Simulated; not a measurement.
Crystal: SrMg.

```
Sr Mg
1.0
     0.00000    3.49951    3.49951
     3.49951    0.00000    3.49951
     3.49951    3.49951    0.00000
Sr Mg
1 1
Direct
  0.50000 0.50000 0.50000
  0.00000 0.00000 0.00000
```

The cell comes from a database or a generator and needn't be the stable form of this composition.

A run of the program on this cell left the log below. Logs are shortened: lines on timing, memory, paths and dates and some standing lists are left out, and cuts for length are marked.

```text
Warning: RAYON_NUM_THREADS=1 ignored (pool sized by the plan → 1); use --threads N
LAPW: plane waves up to 5.104 Å⁻¹, error target 1.0e-3 eV per atom; small_component_spin mean_spin; Mg in spheres of 1.621 Å, 10 of its electrons in bands, Dirac shells []; Sr in spheres of 1.878 Å, 20 of its electrons in bands, Dirac shells [] (how accurate: hamiltonian.pseudopotentials.lapw.basis_error, Limitations)
Engine: dft, aarch64-unknown-linux-gnu
Pseudopotentials: kind: all_electron
Pseudopotential: Sr, LAPW, valence charge 20, lapw/all_electron/scalar/gaussian/Sr, Koelling and Harmon's equation, gaussian nucleus
Pseudopotential: Mg, LAPW, valence charge 10, lapw/all_electron/scalar/gaussian/Mg, Koelling and Harmon's equation, gaussian nucleus
Functional definition: PBE
  parameter kappa = 0.804
  parameter beta = 0.06672455060314922
  exchange = pbe_x(kappa = kappa, mu = beta*pi^2/3)
  correlation = pbe_c(beta = beta)
Crystal: 2 atoms, lattice volume = 85.714 Å³
Basis set: ecut = 99.27162288261124 eV, 181 PW (Γ), exchange–correlation at level 2
Bands: 19, of which v1, the nominal top of the filled ones, is band 15 counted from 1 (14 counted from 0)
Symmetry: 48 space group operations
Space group: Fm-3m (ITA 225), of the structure as read, at distance tolerance 4.4e-5 Å
k-points: 20 of 343
Non-local potential: Sr, projectors of the file, none
Non-local potential: Mg, projectors of the file, none
Initial density: superposition of atomic densities (chi_scale 0.1, normalization cell, long waves kept (reshape's long-wave potential 0.00 eV rms))
Initial wavefunctions: plane waves of lowest kinetic energy (no species holds an atomic orbital)
Functional: x = pbe(κ = 0.804, μ = 0.2195149727645171), c = pbe(β = 0.06672455060314922)
iter 1 solved again at ethr=7.96e-5 eV; its pass at ethr=1.00e-1 eV (dr2=2.39e-2 eV) is discarded
SCF iter   1: F=—  HF=-91970.057544 eV  |F-HF|=—  |Δ(HF+E_count)|=         —  Δρ=3.79e-3  dr2=2.40e-2  ethr=7.96e-5  ⟨swp⟩=3.1  Hψ=2545  notcnv=0
preconditioner: auto → Kerker (q_TF=auto, 2.290 Å⁻¹)  [metal: Δε(μ)=0.097 eV  Ē_g=3.568 eV  σ=0.100 eV  W_gap=0.48  n_scr=14 (ndim 8)  ℏωp=8.0 eV  f_vac=0.000  D(μ)=2.07/eV (n_scr^D=14)]
SCF iter   2: F=—  HF=-91970.058404 eV  |F-HF|=—  |Δ(HF+E_count)|=   8.60e-4  Δρ=2.67e-3  dr2=1.30e-2  ethr=7.96e-5  ⟨swp⟩=2.0  Hψ=1141  notcnv=0
preconditioner: auto → none  [insulator: Δε(μ)=0.112 eV  Ē_g=3.602 eV  σ=0.100 eV  W_gap=0.54  n_scr=14 (ndim 8)  ℏωp=8.0 eV  f_vac=0.000  D(μ)=1.87/eV (n_scr^D=14)  ε∞_Penn≈6.0]
iter 3 solved again at ethr=1.57e-6 eV; its pass at ethr=4.34e-5 eV (dr2=4.72e-4 eV) is discarded
SCF iter   3: F=—  HF=-91970.060988 eV  |F-HF|=—  |Δ(HF+E_count)|=   2.58e-3  Δρ=4.85e-4  dr2=4.64e-4  ethr=1.57e-6  ⟨swp⟩=2.1  Hψ=1905  notcnv=0
SCF iter   4: F=—  HF=-91970.061082 eV  |F-HF|=—  |Δ(HF+E_count)|=         —  Δρ=8.32e-5  dr2=1.54e-5  ethr=1.55e-6  ⟨swp⟩=3.0  Hψ=1167  notcnv=0
the basis was enlarged: its passes take 33.3 KiB over the memory plan, 1 of 1 planned eigensolver slots
SCF iter   5: F=—  HF=-91970.061058 eV  |F-HF|=—  |Δ(HF+E_count)|=   2.42e-5  Δρ=9.69e-6  dr2=1.23e-7  ethr=5.15e-8  ⟨swp⟩=2.4  Hψ=1149  notcnv=0
SCF iter   6: F=-91970.061057 eV  HF=-91970.061057 eV  |F-HF|=2.91e-8  |Δ(HF+E_count)|=   2.89e-7  Δρ=3.05e-6  dr2=8.27e-9  ethr=4.12e-10  ⟨swp⟩=3.0  Hψ=1182  notcnv=0
SCF 1 converged in 6 iterations: F = -91970.061057 eV  dr2 = 8.27e-9
SCF converged after 6 iterations
Free energy (F): -91970.061057 eV
Harris-Foulkes:  -91970.061057 eV  (|F-HF|=2.91e-8)
Internal energy: -91970.052418 eV  (E = F + TS)
E sigma→0 (E₀):  -91970.056738 eV
Entropy (-TS):   -0.008640 eV (-4.320 meV/atom)
Fermi energy:    4.829531 eV
--- Per-component energies (eV) ---
  E_band       = -1688.733320
  E_kinetic    = 94545.050202
  E_xc         = -3308.608837
  E_electrostatic = -183206.493782  (all electrons and nuclei)
  E_smearing   = -0.008640  (= −TS)
  E_closure    = 0.000000  (closes the sum)
  E_atoms      = -91967.379958  (free atoms, spherical and without spin; not in F)
  Σ components = -91970.061057   (vs F -91970.061057, Δ=0.00e0)
  Basis errors (estimates in eV, not in F): energy 3.9e-4 per atom: plane waves 3.6e-4 (2.0e-4 summed), levels above the bands 0.0e0, relativity 2.7e-8, radial functions 3.3e-5, core shells 6.3e-8; eigenvalues (radial functions only) 2.3e-6; not estimated: angular momenta, meshes, grids; target (lapw.basis_error) 1.0e-3; muffin-tin radii Mg 1.621 Å, Sr 1.878 Å
--- Forces (eV/Å), atoms counted from 1 ---
  atom   1  Sr     0.00000000    -0.00000000    -0.00000000
  atom   2  Mg    -0.00000000     0.00000000     0.00000000
  max |Σ_I F_I| component: 1.52e-31 eV/Å
--- Stress (GPa, compression-positive) ---
        0.142841       0.000000       0.000000
        0.000000       0.142841       0.000000
        0.000000       0.000000       0.142841
  P = ⅓ Tr σ = 0.1428 GPa (1.428 kbar)
--- Band table (eV; the first three rows and the last of 20) ---
  k-point 0: bands = ["-118.5242", "-118.5242", "-118.5242", "-118.5234", "-118.5234", "-71.4109", "-38.1713", "-38.1713", "-38.1713", "-31.5198", "-13.4940", "-13.4940", "-13.4940", "0.3810", "6.7621", "6.7621", "6.7621", "7.4430", "7.4430"]
  k-point 1: bands = ["-118.5242", "-118.5242", "-118.5242", "-118.5234", "-118.5234", "-71.4109", "-38.1713", "-38.1713", "-38.1713", "-31.5195", "-13.5027", "-13.4952", "-13.4952", "0.5950", "6.1043", "6.6507", "6.6507", "7.2118", "7.2118"]
  k-point 2: bands = ["-118.5242", "-118.5242", "-118.5242", "-118.5234", "-118.5234", "-71.4109", "-38.1713", "-38.1713", "-38.1713", "-31.5188", "-13.5222", "-13.4980", "-13.4980", "1.2123", "4.8025", "6.1377", "6.1377", "7.6704", "7.6704"]
  k-point 19: bands = ["-118.5242", "-118.5242", "-118.5242", "-118.5234", "-118.5234", "-71.4108", "-38.1713", "-38.1713", "-38.1713", "-31.5177", "-13.5250", "-13.5228", "-13.5092", "2.7524", "4.2613", "4.4526", "5.4470", "7.4600", "8.4131"]
```

What input gives this log?

Single point with PBE, no spin polarisation. The files as run (others can give the same):

input.yaml
```yaml
crystal:
  lattice:
    - [0.0, 3.499514, 3.499514]
    - [3.499514, 0.0, 3.499514]
    - [3.499514, 3.499514, 0.0]
  atoms:
    - { symbol: Sr, position: [0.5, 0.5, 0.5] }
    - { symbol: Mg, position: [0.0, 0.0, 0.0] }
kpoints:
  mp_grid: { grid: [7, 7, 7] }
scf:
  occupations: { method: gaussian, width: 0.1 }
hamiltonian:
  xc: pbe
  pseudopotentials: { kind: all_electron, lapw: { basis_error: 0.001 } }
output:
  forces: true
  stress: true
  eigenvalues: true
```

Potentials or basis: all-electron LAPW, scalar-relativistic.
Command:
```console
$ dft run input.yaml --threads 1 --pin off --max-ram 3072MiB --backend cpu --events-out ev --progress --plain --runs-dir out
```

Cost: the PBE single point behind this (2 atoms in its input) needed 2.1 s on one thread of Arm Neoverse V2, with a peak memory of 0.21 GiB. The host was shared, so the time is rough. The program was a development build.
